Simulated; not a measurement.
# C2HF3O2: a ladder of functionals and wavefunction methods

How much do the methods differ for C2HF3O2? The plan is to run it at one geometry with functionals of several rungs and with coupled cluster, and see how far each lands from CCSD(T) at the basis-set limit for the atomisation energy.

Computed with an electronic-structure code, Gaussian basis. Level: functionals in def2-TZVPP, the program's frozen cores in correlated methods.

The runs, in order: LDA (SPW92), PBE-D4, revPBE-D4, BLYP-D4, r2SCAN-D4, B97M-V, PBE0-D4, B3LYP-D4, r2SCANh-D4, r2SCAN0-D4, HSE06-D4, BHLYP-D4, CAM-B3LYP-D4, LC-ωPBE, ωB97X-V, ωB97M-V, B2PLYP, PBE-QIDH; CCSD(T)/def2-SVP; CCSD(T)/def2-TZVPP; MP2/def2-QZVPP; extrapolation to the limit; RPA on PBE.

**What was measured.**

From CRC Handbook of Chemistry and Physics, for the gas of C2HF3O2 at 298.15 K: enthalpy of formation -1031.4 kJ/mol.

The results are compared with them further down.

### Step 1. The relaxed structure

The geometry comes from an earlier relaxation with PBE0-D4 in a triple-zeta def2 set; it is a stationary point, not always the lowest conformer.

SMILES `O=C(O)C(F)(F)F`, 8 atoms, charge 0, spin multiplicity 1.

Atoms are counted from 1 here; the program's logs count them from 0.

Bond lengths: O1–C2 1.191 Å, C2–O3 1.328 Å, C2–C4 1.545 Å, O3–H8 0.968 Å, C4–F5 1.320 Å, C4–F6 1.332 Å, C4–F7 1.332 Å. Angles: O1–C2–O3 126.5°, O1–C2–C4 123.5°, O3–C2–C4 109.9°, C2–O3–H8 107.7°, C2–C4–F5 110.3°, C2–C4–F6 110.3°, C2–C4–F7 110.3°, F5–C4–F6 108.7°, F5–C4–F7 108.7°, F6–C4–F7 108.4°.

### Step 2. LDA

This LDA is Slater exchange with PW92 correlation.

Contents of in.yaml:

```yaml
crystal:
  periodic: [false, false, false]
  atoms:
    - {symbol: O, position_ang: [1.712792, -0.317376, 0.222682]}
    - {symbol: C, position_ang: [0.522835, -0.357105, 0.207682]}
    - {symbol: O, position_ang: [-0.242429, -1.311405, 0.723553]}
    - {symbol: C, position_ang: [-0.359459, 0.734348, -0.438366]}
    - {symbol: F, position_ang: [0.394226, 1.690421, -0.948593]}
    - {symbol: F, position_ang: [-1.173108, 1.269724, 0.470766]}
    - {symbol: F, position_ang: [-1.103654, 0.210443, -1.411584]}
    - {symbol: H, position_ang: [0.340998, -1.976051, 1.117960]}
basis:
  gaussian: {orbitals: def2-TZVPP}
hamiltonian: {xc: lda}
output: {orbitals: {seedname: orbitals}}
```

Started as:

```console
$ dft run in.yaml --threads 4 --pin off --events-out ev --progress --plain --max-ram 10444MiB
```

Output:

```text
Functional definition: SPW92
  name "SPW92"
  cite "Dirac, Proc. Camb. Phil. Soc. 26, 376 (1930) doi:10.1017/S0305004100016108"
  cite "Slater, Phys. Rev. 81, 385 (1951) doi:10.1103/PhysRev.81.385"
  cite "Perdew & Wang, Phys. Rev. B 45, 13244 (1992) doi:10.1103/PhysRevB.45.13244"
  exchange = slater_x
  correlation = pw_c
1189 factors; their error is unknown
mean field evaluation 1: about -14235.8857 eV, gradient 6.8e1 eV
mean field evaluation 2: about -14217.0535 eV, gradient 1.3e2 eV
mean field evaluation 4: about -14242.5524 eV, gradient 1.1e1 eV
mean field evaluation 8: about -14242.7525 eV, gradient 2.5e-1 eV
mean field evaluation 16: about -14242.7329 eV, gradient 1.0e-4 eV
mean field -14242.73287701 eV, -523.4107791589 hartree, gradient 5.1e-5 eV, S^2 0.000000; 0 other end points of the search recorded, 0 dependent functions left out
reference -14242.73290171 eV, -523.4107800666 hartree; 28, 28 occupied and 203, 203 virtual orbitals, 1189 factors
Total energy: -14242.73290171 eV, -523.4107800666 hartree
```

Wall time 0.9 s (4 threads of Arm Neoverse V2, shared host).

Atomisation energy: 1030.6 kcal/mol (free atoms -14198.044 eV, run apart). HOMO -7.68 eV, LUMO -2.52 eV.

### Step 3. PBE-D4 (GGA)

Edit in.yaml of step 2 so:

```diff
@@ -13,3 +13,3 @@
   gaussian: {orbitals: def2-TZVPP}
-hamiltonian: {xc: lda}
-output: {orbitals: {seedname: orbitals}}
+hamiltonian: {xc: pbe, dispersion: d4}
+output: {forces: true, orbitals: {seedname: orbitals}}
```

Launched as before.

Output, shortened:

```text
Functional definition: PBE
  name "PBE"
  cite "Perdew, Burke & Ernzerhof, Phys. Rev. Lett. 77, 3865 (1996) doi:10.1103/PhysRevLett.77.3865"
  parent pbe
[...]
1189 factors; their error is unknown
[...]
mean field -14327.32304299 eV, -526.5194104217 hartree, gradient 4.1e-5 eV, S^2 0.000000; 0 other end points of the search recorded, 0 dependent functions left out
[...]
reference -14327.32306950 eV, -526.5194113958 hartree; 28, 28 occupied and 203, 203 virtual orbitals, 1189 factors
Total energy: -14327.47213654 eV, -526.5248895085 hartree
Atom 0 at     1.712792    -0.317376     0.222682 Å, force     1.389233     0.044270     0.018772 eV/Å
Atom 1 at     0.522835    -0.357105     0.207682 Å, force    -0.557444     0.283767    -0.177364 eV/Å
Atom 2 at    -0.242429    -1.311405     0.723553 Å, force    -0.827460    -0.313226     0.151121 eV/Å
Atom 3 at    -0.359459     0.734348    -0.438366 Å, force     0.294335    -0.397732     0.234797 eV/Å
Atom 4 at     0.394226     1.690421    -0.948593 Å, force     0.585498     0.700774    -0.372960 eV/Å
Atom 5 at    -1.173108     1.269724     0.470766 Å, force    -0.613192     0.408385     0.704033 eV/Å
Atom 6 at    -1.103654     0.210443    -1.411584 Å, force    -0.559374    -0.408641    -0.746735 eV/Å
Atom 7 at     0.340998    -1.976051     1.117960 Å, force     0.288403    -0.317597     0.188336 eV/Å
Dipole moment:    -0.084279    -0.382195     0.213939 e Å
```

Run time: 1.8 s. Hardware: 4 threads of Arm Neoverse V2, shared host.

Atomisation energy: 882.7 kcal/mol (free atoms -14289.196 eV, run apart). HOMO -7.42 eV, LUMO -2.18 eV.

### Step 4. revPBE-D4 (GGA)

Edit in.yaml of step 3 so:

```diff
@@ -13,3 +13,3 @@
   gaussian: {orbitals: def2-TZVPP}
-hamiltonian: {xc: pbe, dispersion: d4}
-output: {forces: true, orbitals: {seedname: orbitals}}
+hamiltonian: {xc: {name: revPBE}, dispersion: d4}
+output: {orbitals: {seedname: orbitals}}
```

Same command.

Output:

```text
Functional definition: revPBE
  name "revPBE"
  cite "Zhang & Yang, Phys. Rev. Lett. 80, 890 (1998) doi:10.1103/PhysRevLett.80.890"
  cite "Perdew, Burke & Ernzerhof, Phys. Rev. Lett. 77, 3865 (1996) doi:10.1103/PhysRevLett.77.3865"
  parameter kappa = 1.245
  parameter beta = 0.06672455060314922
  exchange = pbe_x(kappa = kappa, mu = beta*pi^2/3)
  correlation = pbe_c(beta = beta)
1189 factors; their error is unknown
mean field evaluation 1: about -14329.8360 eV, gradient 7.0e1 eV
mean field evaluation 2: about -14310.8224 eV, gradient 1.3e2 eV
mean field evaluation 4: about -14336.6663 eV, gradient 1.0e1 eV
mean field evaluation 8: about -14336.8418 eV, gradient 2.6e-1 eV
mean field evaluation 16: about -14336.8215 eV, gradient 1.1e-4 eV
mean field -14336.82154716 eV, -526.8684740115 hartree, gradient 7.6e-5 eV, S^2 0.000000; 0 other end points of the search recorded, 0 dependent functions left out
reference -14336.82158017 eV, -526.8684752245 hartree; 28, 28 occupied and 203, 203 virtual orbitals, 1189 factors
Total energy: -14337.36292293 eV, -526.8883692039 hartree
```

It took 1.4 s on 4 threads of Arm Neoverse V2, shared host.

Atomisation energy: 844.7 kcal/mol (free atoms -14300.734 eV, run apart). HOMO -7.32 eV, LUMO -2.05 eV.

### Step 5. BLYP-D4 (GGA)

Edit in.yaml of step 4 so:

```diff
@@ -13,3 +13,3 @@
   gaussian: {orbitals: def2-TZVPP}
-hamiltonian: {xc: {name: revPBE}, dispersion: d4}
+hamiltonian: {xc: {name: BLYP}, dispersion: d4}
 output: {orbitals: {seedname: orbitals}}
```

Same command.

Output:

```text
Functional definition: BLYP
  name "BLYP"
  cite "Becke, Phys. Rev. A 38, 3098 (1988) doi:10.1103/PhysRevA.38.3098"
  cite "Lee, Yang & Parr, Phys. Rev. B 37, 785 (1988) doi:10.1103/PhysRevB.37.785"
  parameter beta = 0.0042
  parameter a = 0.04918
  parameter b = 0.132
  parameter c = 0.2533
  parameter d = 0.349
  exchange = b88_x(beta = beta)
  correlation = lyp_c(a = a, b = b, c = c, d = d)
1189 factors; their error is unknown
mean field evaluation 1: about -14331.3608 eV, gradient 7.7e1 eV
mean field evaluation 2: about -14306.4008 eV, gradient 1.4e2 eV
mean field evaluation 4: about -14339.5273 eV, gradient 1.2e1 eV
mean field evaluation 8: about -14339.7672 eV, gradient 7.9e-2 eV
mean field evaluation 16: about -14339.7489 eV, gradient 1.6e-4 eV
mean field -14339.74887092 eV, -526.9760511755 hartree, gradient 7.6e-5 eV, S^2 0.000000; 0 other end points of the search recorded, 0 dependent functions left out
reference -14339.74913773 eV, -526.9760609804 hartree; 28, 28 occupied and 203, 203 virtual orbitals, 1189 factors
Total energy: -14340.08959474 eV, -526.9885725450 hartree
```

Wall time 1.4 s (4 threads of Arm Neoverse V2, shared host).

With the free atoms at this level, -14303.489 eV in sum, the atomisation energy is 844.0 kcal/mol. HOMO -7.37 eV, LUMO -2.09 eV.

### Step 6. r2SCAN-D4 (meta-GGA)

Edit in.yaml of step 5 so:

```diff
@@ -13,3 +13,3 @@
   gaussian: {orbitals: def2-TZVPP}
-hamiltonian: {xc: {name: BLYP}, dispersion: d4}
-output: {orbitals: {seedname: orbitals}}
+hamiltonian: {xc: r2scan, dispersion: d4}
+output: {forces: true, orbitals: {seedname: orbitals}}
```

Same command.

Output, shortened:

```text
Functional definition: r2SCAN
  name "r2SCAN"
  cite "Furness, Kaplan, Ning, Perdew & Sun, J. Phys. Chem. Lett. 11, 8208 (2020) doi:10.1021/acs.jpclett.0c02405"
  cite "Furness, Kaplan, Ning, Perdew & Sun, J. Phys. Chem. Lett. 11, 9248 (2020) doi:10.1021/acs.jpclett.0c03077"
  parent r2scan
[...]
1189 factors; their error is unknown
[...]
mean field -14335.17304264 eV, -526.8078925877 hartree, gradient 8.1e-5 eV, S^2 0.000000; 0 other end points of the search recorded, 0 dependent functions left out
[...]
reference -14335.17304933 eV, -526.8078928337 hartree; 28, 28 occupied and 203, 203 virtual orbitals, 1189 factors
Total energy: -14335.20999621 eV, -526.8092506063 hartree
Atom 0 at     1.712792    -0.317376     0.222682 Å, force     0.525989     0.019230     0.005702 eV/Å
Atom 1 at     0.522835    -0.357105     0.207682 Å, force    -0.144848     0.210207    -0.122587 eV/Å
Atom 2 at    -0.242429    -1.311405     0.723553 Å, force    -0.328444    -0.239172     0.124895 eV/Å
Atom 3 at    -0.359459     0.734348    -0.438366 Å, force     0.199248    -0.248833     0.147423 eV/Å
Atom 4 at     0.394226     1.690421    -0.948593 Å, force     0.223291     0.275875    -0.147296 eV/Å
Atom 5 at    -1.173108     1.269724     0.470766 Å, force    -0.269217     0.172741     0.283269 eV/Å
Atom 6 at    -1.103654     0.210443    -1.411584 Å, force    -0.247318    -0.160746    -0.308811 eV/Å
Atom 7 at     0.340998    -1.976051     1.117960 Å, force     0.041299    -0.029303     0.017405 eV/Å
Dipole moment:    -0.085941    -0.393731     0.220431 e Å
```

It took 3.4 s on 4 threads of Arm Neoverse V2, shared host.

With the free atoms at this level, -14298.656 eV in sum, the atomisation energy is 843.0 kcal/mol. HOMO -7.81 eV, LUMO -1.98 eV.

### Step 7. B97M-V (meta-GGA)

Edit in.yaml of step 6 so:

```diff
@@ -13,3 +13,3 @@
   gaussian: {orbitals: def2-TZVPP}
-hamiltonian: {xc: r2scan, dispersion: d4}
-output: {forces: true, orbitals: {seedname: orbitals}}
+hamiltonian: {xc: {name: B97M-V}}
+output: {orbitals: {seedname: orbitals}}
```

The command is unchanged.

Output, shortened:

```text
Functional definition: B97M-V
  name "B97M-V"
  cite "Mardirossian & Head-Gordon, J. Chem. Phys. 142, 074111 (2015) doi:10.1063/1.4907719"
  cite "Becke, J. Chem. Phys. 107, 8554 (1997) doi:10.1063/1.475007"
  cite "Vydrov & Van Voorhis, J. Chem. Phys. 133, 244103 (2010) doi:10.1063/1.3521275"
  # Of w^i u^j: cxij and so on, Table III.
[...]
  gx(w, u) = cx00 + cx01*u + cx02*u^2 + (cx10 + cx11*u)*w
  gss(w, u) = css00 + css02*u^2 + css10*w + (css32*w^3 + css42*w^4)*u^2
  gos(w, u) = cos00 + cos01*u + cos03*u^3 + cos10*w + cos32*w^3*u^2
[...]
      + integral(e_c_pw_mod_opposite_spin*gos(b97_w_opposite, b97_u_opposite)) + vv10(b, c)
1189 factors; their error is unknown
[...]
mean field -14337.31913404 eV, -526.8867599921 hartree, gradient 5.5e-5 eV, S^2 0.000000; 0 other end points of the search recorded, 0 dependent functions left out
reference -14337.31917167 eV, -526.8867613750 hartree; 28, 28 occupied and 203, 203 virtual orbitals, 1189 factors
Total energy: -14337.31917167 eV, -526.8867613750 hartree
```

It took 7 s on 4 threads of Arm Neoverse V2, shared host.

With the free atoms at this level, -14301.161 eV in sum, the atomisation energy is 833.8 kcal/mol. HOMO -7.93 eV, LUMO -1.81 eV.

### Step 8. PBE0-D4 (hybrid)

Edit in.yaml of step 7 so:

```diff
@@ -13,3 +13,3 @@
   gaussian: {orbitals: def2-TZVPP}
-hamiltonian: {xc: {name: B97M-V}}
+hamiltonian: {xc: pbe0, dispersion: d4}
 output: {orbitals: {seedname: orbitals}}
```

Its log isn't repeated here (it stands with the study of this molecule's fields); it ends on a total energy of -14327.220599 eV.

With the free atoms at this level, -14290.808 eV in sum, the atomisation energy is 839.7 kcal/mol. HOMO -9.21 eV, LUMO -1.07 eV.

### Step 9. B3LYP-D4 (hybrid)

B3LYP here takes the VWN-RPA correlation.

Edit in.yaml of step 8 so:

```diff
@@ -13,3 +13,3 @@
   gaussian: {orbitals: def2-TZVPP}
-hamiltonian: {xc: pbe0, dispersion: d4}
-output: {orbitals: {seedname: orbitals}}
+hamiltonian: {xc: {name: B3LYP}, dispersion: d4}
+output: {forces: true, orbitals: {seedname: orbitals}}
```

Launched as before.

Output, shortened:

```text
Functional definition: B3LYP
  name "B3LYP"
  cite "Stephens, Devlin, Chabalowski & Frisch, J. Phys. Chem. 98, 11623 (1994) doi:10.1021/j100096a001"
  cite "Becke, Phys. Rev. A 38, 3098 (1988) doi:10.1103/PhysRevA.38.3098"
  cite "Lee, Yang & Parr, Phys. Rev. B 37, 785 (1988) doi:10.1103/PhysRevB.37.785"
  cite "Vosko, Wilk & Nusair, Can. J. Phys. 58, 1200 (1980) doi:10.1139/p80-159"
[...]
1189 factors; their error is unknown
[...]
mean field -14341.31311278 eV, -527.0335360037 hartree, gradient 1.8e-5 eV, S^2 0.000000; 0 other end points of the search recorded, 0 dependent functions left out
[...]
reference -14341.31331105 eV, -527.0335432896 hartree; 28, 28 occupied and 203, 203 virtual orbitals, 1189 factors
Total energy: -14341.55144700 eV, -527.0422946246 hartree
Atom 0 at     1.712792    -0.317376     0.222682 Å, force     0.300447     0.000071     0.009518 eV/Å
Atom 1 at     0.522835    -0.357105     0.207682 Å, force    -0.020246     0.167390    -0.094581 eV/Å
Atom 2 at    -0.242429    -1.311405     0.723553 Å, force    -0.149180    -0.263634     0.144350 eV/Å
Atom 3 at    -0.359459     0.734348    -0.438366 Å, force     0.174784    -0.188125     0.111844 eV/Å
Atom 4 at     0.394226     1.690421    -0.948593 Å, force     0.249923     0.330785    -0.177048 eV/Å
Atom 5 at    -1.173108     1.269724     0.470766 Å, force    -0.275876     0.186021     0.311766 eV/Å
Atom 6 at    -1.103654     0.210443    -1.411584 Å, force    -0.252079    -0.178461    -0.335129 eV/Å
Atom 7 at     0.340998    -1.976051     1.117960 Å, force    -0.027774    -0.054047     0.029279 eV/Å
Dipole moment:    -0.078318    -0.394988     0.221408 e Å
```

It took 3 s on 4 threads of Arm Neoverse V2, shared host; peak memory 0.58 GiB.

With the free atoms at this level, -14305.682 eV in sum, the atomisation energy is 827.2 kcal/mol. HOMO -8.97 eV, LUMO -1.38 eV.

### Step 10. r2SCANh-D4 (hybrid)

Edit in.yaml of step 9 so:

```diff
@@ -13,3 +13,3 @@
   gaussian: {orbitals: def2-TZVPP}
-hamiltonian: {xc: {name: B3LYP}, dispersion: d4}
-output: {forces: true, orbitals: {seedname: orbitals}}
+hamiltonian: {xc: {name: r2SCANh}, dispersion: d4}
+output: {orbitals: {seedname: orbitals}}
```

The command is unchanged.

Output, shortened:

```text
Functional definition: r2SCANh
  name "r2SCANh"
  cite "Bursch, Neugebauer, Ehlert & Grimme, J. Chem. Phys. 156, 134105 (2022) doi:10.1063/5.0086040"
  cite "Furness, Kaplan, Ning, Perdew & Sun, J. Phys. Chem. Lett. 11, 8208 (2020) doi:10.1021/acs.jpclett.0c02405"
  cite "Furness, Kaplan, Ning, Perdew & Sun, J. Phys. Chem. Lett. 11, 9248 (2020) doi:10.1021/acs.jpclett.0c03077"
  parent r2scan
[...]
1189 factors; their error is unknown
[...]
mean field -14334.30045183 eV, -526.7758254671 hartree, gradient 5.0e-5 eV, S^2 0.000000; 0 other end points of the search recorded, 0 dependent functions left out
reference -14334.30045793 eV, -526.7758256912 hartree; 28, 28 occupied and 203, 203 virtual orbitals, 1189 factors
Total energy: -14334.33878898 eV, -526.7772343313 hartree
```

Run time: 3.5 s. Hardware: 4 threads of Arm Neoverse V2, shared host; peak memory 0.55 GiB.

With the free atoms at this level, -14298.404 eV in sum, the atomisation energy is 828.7 kcal/mol. HOMO -8.48 eV, LUMO -1.57 eV.

### Step 11. r2SCAN0-D4 (hybrid)

Edit in.yaml of step 10 so:

```diff
@@ -13,3 +13,3 @@
   gaussian: {orbitals: def2-TZVPP}
-hamiltonian: {xc: {name: r2SCANh}, dispersion: d4}
+hamiltonian: {xc: {name: r2SCAN0}, dispersion: d4}
 output: {orbitals: {seedname: orbitals}}
```

Launched as before.

Output, shortened:

```text
Functional definition: r2SCAN0
  name "r2SCAN0"
  cite "Bursch, Neugebauer, Ehlert & Grimme, J. Chem. Phys. 156, 134105 (2022) doi:10.1063/5.0086040"
  cite "Furness, Kaplan, Ning, Perdew & Sun, J. Phys. Chem. Lett. 11, 8208 (2020) doi:10.1021/acs.jpclett.0c02405"
  cite "Furness, Kaplan, Ning, Perdew & Sun, J. Phys. Chem. Lett. 11, 9248 (2020) doi:10.1021/acs.jpclett.0c03077"
  parent r2scan
[...]
1189 factors; their error is unknown
[...]
mean field -14333.04597453 eV, -526.7297242764 hartree, gradient 1.7e-5 eV, S^2 0.000000; 0 other end points of the search recorded, 0 dependent functions left out
reference -14333.04597976 eV, -526.7297244685 hartree; 28, 28 occupied and 203, 203 virtual orbitals, 1189 factors
Total energy: -14333.08803624 eV, -526.7312700158 hartree
```

Run time: 3.6 s. Hardware: 4 threads of Arm Neoverse V2, shared host; peak memory 0.55 GiB.

Atomisation energy: 808.1 kcal/mol (free atoms -14298.046 eV, run apart). HOMO -9.49 eV, LUMO -0.96 eV.

### Step 12. HSE06-D4 (hybrid)

HSE06 is the plane-wave form, built on full-range PBE exchange.

Edit in.yaml of step 11 so:

```diff
@@ -13,3 +13,3 @@
   gaussian: {orbitals: def2-TZVPP}
-hamiltonian: {xc: {name: r2SCAN0}, dispersion: d4}
+hamiltonian: {xc: hse06, dispersion: d4}
 output: {orbitals: {seedname: orbitals}}
```

Launched as before.

Output, shortened:

```text
Functional definition: HSE06
  name "HSE06"
  cite "Heyd, Scuseria & Ernzerhof, J. Chem. Phys. 118, 8207 (2003) doi:10.1063/1.1564060"
  cite "Krukau, Vydrov, Izmaylov & Scuseria, J. Chem. Phys. 125, 224106 (2006) doi:10.1063/1.2404663"
  cite "Heyd & Scuseria, J. Chem. Phys. 120, 7274 (2004) doi:10.1063/1.1668634"
  cite "Ernzerhof & Perdew, J. Chem. Phys. 109, 3313 (1998) doi:10.1063/1.476928"
  cite "Perdew, Burke & Ernzerhof, Phys. Rev. Lett. 77, 3865 (1996) doi:10.1103/PhysRevLett.77.3865"
  parent pbe
[...]
  # The whole range is PBE's own exchange, as in plane waves. The composition of these papers is wPBEh.
[...]
1189 factors; their error is unknown
87 factors; integrals over basis functions are off by at most 2.3e-7 eV
[...]
mean field -14326.50593851 eV, -526.4893823858 hartree, gradient 3.8e-5 eV, S^2 0.000000; 0 other end points of the search recorded, 0 dependent functions left out
reference -14326.50596439 eV, -526.4893833367 hartree; 28, 28 occupied and 203, 203 virtual orbitals, 1189 factors
Total energy: -14326.61917119 eV, -526.4935436098 hartree
```

It took 2.2 s on 4 threads of Arm Neoverse V2, shared host; peak memory 0.55 GiB.

Atomisation energy: 840.9 kcal/mol (free atoms -14290.153 eV, run apart). HOMO -8.79 eV, LUMO -1.46 eV.

### Step 13. BHLYP-D4 (hybrid)

Edit in.yaml of step 12 so:

```diff
@@ -13,3 +13,3 @@
   gaussian: {orbitals: def2-TZVPP}
-hamiltonian: {xc: hse06, dispersion: d4}
+hamiltonian: {xc: {name: BHLYP}, dispersion: d4}
 output: {orbitals: {seedname: orbitals}}
```

Same command.

Output:

```text
Functional definition: BHLYP
  name "BHLYP"
  cite "Becke, J. Chem. Phys. 98, 1372 (1993) doi:10.1063/1.464304"
  cite "Becke, Phys. Rev. A 38, 3098 (1988) doi:10.1103/PhysRevA.38.3098"
  cite "Lee, Yang & Parr, Phys. Rev. B 37, 785 (1988) doi:10.1103/PhysRevB.37.785"
  parameter a = 0.5
  exchange = (1 - a)*b88_x + a*exact_x
  correlation = lyp_c
1380 factors; their error is unknown
mean field evaluation 1: about -14329.1549 eV, gradient 6.3e1 eV
mean field evaluation 2: about -14326.2723 eV, gradient 7.8e1 eV
mean field evaluation 4: about -14335.0134 eV, gradient 4.1e0 eV
mean field evaluation 8: about -14335.0416 eV, gradient 5.9e-2 eV
mean field evaluation 16: about -14335.1493 eV, gradient 1.1e-4 eV
mean field -14335.14931234 eV, -526.8070205154 hartree, gradient 7.2e-5 eV, S^2 0.000000; 0 other end points of the search recorded, 0 dependent functions left out
reference -14335.14944490 eV, -526.8070253867 hartree; 28, 28 occupied and 203, 203 virtual orbitals, 1380 factors
Total energy: -14335.30846697 eV, -526.8128693402 hartree
```

Run time: 2.2 s. Hardware: 4 threads of Arm Neoverse V2, shared host; peak memory 0.56 GiB.

Atomisation energy: 772.2 kcal/mol (free atoms -14301.822 eV, run apart). HOMO -10.98 eV, LUMO 0.14 eV.

### Step 14. CAM-B3LYP-D4 (range-separated)

Edit in.yaml of step 13 so:

```diff
@@ -13,3 +13,3 @@
   gaussian: {orbitals: def2-TZVPP}
-hamiltonian: {xc: {name: BHLYP}, dispersion: d4}
+hamiltonian: {xc: {name: CAM-B3LYP}, dispersion: d4}
 output: {orbitals: {seedname: orbitals}}
```

The command is unchanged.

Output, shortened:

```text
Functional definition: CAM-B3LYP
  name "CAM-B3LYP"
  cite "Yanai, Tew & Handy, Chem. Phys. Lett. 393, 51 (2004) doi:10.1016/j.cplett.2004.06.011"
  cite "Iikura, Tsuneda, Yanai & Hirao, J. Chem. Phys. 115, 3540 (2001) doi:10.1063/1.1383587"
  cite "Becke, Phys. Rev. A 38, 3098 (1988) doi:10.1103/PhysRevA.38.3098"
  cite "Lee, Yang & Parr, Phys. Rev. B 37, 785 (1988) doi:10.1103/PhysRevB.37.785"
  cite "Vosko, Wilk & Nusair, Can. J. Phys. 58, 1200 (1980) doi:10.1139/p80-159"
[...]
  # Exact exchange under (alpha + beta erf(omega r))/r, Becke's under what is left of 1/r.
[...]
1189 factors; their error is unknown
240 factors; integrals over basis functions are off by at most 9.3e-6 eV
[...]
mean field -14337.45745864 eV, -526.8918433272 hartree, gradient 5.1e-5 eV, S^2 0.000000; 0 other end points of the search recorded, 0 dependent functions left out
reference -14337.45755499 eV, -526.8918468680 hartree; 28, 28 occupied and 203, 203 virtual orbitals, 1189 factors
Total energy: -14337.57962693 eV, -526.8963329292 hartree
```

Wall time 2.2 s (4 threads of Arm Neoverse V2, shared host); peak memory 0.58 GiB.

Atomisation energy: 838.6 kcal/mol (free atoms -14301.214 eV, run apart). HOMO -10.76 eV, LUMO 0.12 eV.

(Part 1 of 2 ends here.)
